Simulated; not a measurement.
# Si24F: the cost of one run

Program: an electronic-structure code. Level of theory: DFT PBE, scalar-relativistic, plane waves, PAW. These are calculated values, not measurements.

## (1) The structure to begin with

Symmetry: P3m1, No. 156, trigonal system. Conventional cell: a = 7.663 Å, b = 7.663 Å, c = 25.131 Å, α = 90.00°, β = 90.00°, γ = 120.00°. Si (site symmetry m) has 3 Si at 2.35 Å as nearest neighbours. Around Si (site symmetry 3m) lie 3 Si at 2.35 Å. Si (site symmetry m) has 4 Si at 2.35 to 2.37 Å as nearest neighbours. Si (site symmetry 3m) is surrounded by 4 Si at 2.35 to 2.37 Å. Only part of the 13 independent sites is listed.

Coordinates:

```xyz
25
Lattice="7.6626 0.0000 0.0000 -3.8313 6.6360 0.0000 0.0000 0.0000 25.1307" Properties=species:S:1:pos:R:3 pbc="T T T"
Si    1.9157    1.1060    9.0000
Si    0.0000    4.4240    9.0000
Si    5.7470    1.1060    9.0000
Si    3.8313    4.4240    9.0000
Si    0.0000    2.2120    9.7980
Si   -1.9157    5.5300    9.7980
Si    3.8313    2.2120    9.7980
Si    1.9157    5.5300    9.7980
Si    0.0000    2.2120   12.1663
Si   -1.9157    5.5300   12.1663
Si    3.8313    2.2120   12.1663
Si    1.9157    5.5300   12.1663
Si    1.9157    1.1060   12.9643
Si    0.0000    4.4240   12.9643
Si    5.7470    1.1060   12.9643
Si    3.8313    4.4240   12.9643
Si    1.9157    1.1060   15.3326
Si    0.0000    4.4240   15.3326
Si    5.7470    1.1060   15.3326
Si    3.8313    4.4240   15.3326
Si    0.0000    2.2120   16.1307
Si   -1.9157    5.5300   16.1307
Si    3.8313    2.2120   16.1307
Si    1.9157    5.5300   16.1307
F     0.0000    0.0000   15.1707
```

Slab cut from the bulk at the bulk's listed lattice constants, lower half held.

## (2) Relaxing the atoms

File input.yaml:

```yaml
crystal:
  lattice:
    - [7.66263492, 0.0, 0.0]
    - [-3.83131746, 6.6360365, 0.0]
    - [0.0, 0.0, 25.1306528176]
  atoms:
    - { symbol: Si, position: [0.333333335, 0.16666667, 0.3581283807] }
    - { symbol: Si, position: [0.333333335, 0.66666667, 0.3581283807] }
    - { symbol: Si, position: [0.833333335, 0.16666667, 0.3581283807] }
    - { symbol: Si, position: [0.833333335, 0.66666667, 0.3581283807] }
    - { symbol: Si, position: [0.166666665, 0.33333333, 0.3898836506] }
    - { symbol: Si, position: [0.166666665, 0.83333333, 0.3898836506] }
    - { symbol: Si, position: [0.666666665, 0.33333333, 0.3898836506] }
    - { symbol: Si, position: [0.666666665, 0.83333333, 0.3898836506] }
    - { symbol: Si, position: [0.166666665, 0.33333333, 0.4841223601] }
    - { symbol: Si, position: [0.166666665, 0.83333333, 0.4841223601] }
    - { symbol: Si, position: [0.666666665, 0.33333333, 0.4841223601] }
    - { symbol: Si, position: [0.666666665, 0.83333333, 0.4841223601] }
    - { symbol: Si, position: [0.333333335, 0.16666667, 0.5158776399] }
    - { symbol: Si, position: [0.333333335, 0.66666667, 0.5158776399] }
    - { symbol: Si, position: [0.833333335, 0.16666667, 0.5158776399] }
    - { symbol: Si, position: [0.833333335, 0.66666667, 0.5158776399] }
    - { symbol: Si, position: [0.333333335, 0.16666667, 0.6101163494] }
    - { symbol: Si, position: [0.333333335, 0.66666667, 0.6101163494] }
    - { symbol: Si, position: [0.833333335, 0.16666667, 0.6101163494] }
    - { symbol: Si, position: [0.833333335, 0.66666667, 0.6101163494] }
    - { symbol: Si, position: [0.166666665, 0.33333333, 0.6418716193] }
    - { symbol: Si, position: [0.166666665, 0.83333333, 0.6418716193] }
    - { symbol: Si, position: [0.666666665, 0.33333333, 0.6418716193] }
    - { symbol: Si, position: [0.666666665, 0.83333333, 0.6418716193] }
    - { symbol: F, position: [0.0, 0.0, 0.6036712587], spin: 1.0 }
basis:
  ecutwfc: 600.0
  fft_grid_basis: typed
kpoints:
  mp_grid: { grid: [6, 6, 1] }
hamiltonian:
  xc: pbe
  pseudopotentials: { kind: paw }
scf:
  occupations: { method: gaussian, width: 0.1 }
output:
  forces: true
  eigenvalues: true
  populations: true
efield:
  axis: 3
  dipole_correction: true
  ramp_width: 0.04
magnetization:
  spin_polarized: true
relax:
  adjacent_minimum: "off"
  f_tol: 0.04
  max_steps: 40
  constraints: [{ sites: [0, 1, 2, 3, 4, 5, 6, 7, 8, 9, 10, 11] }]
```

The run is started by

```sh
$ dft run input.yaml --threads 4 --pin off --max-ram 8847MiB --backend cpu --events-out ev --progress --plain --runs-dir out
```

What time and memory should one allow on 4 threads of Arm Neoverse N1, shared host?

About 26 min, with a peak of 4.6 GiB.
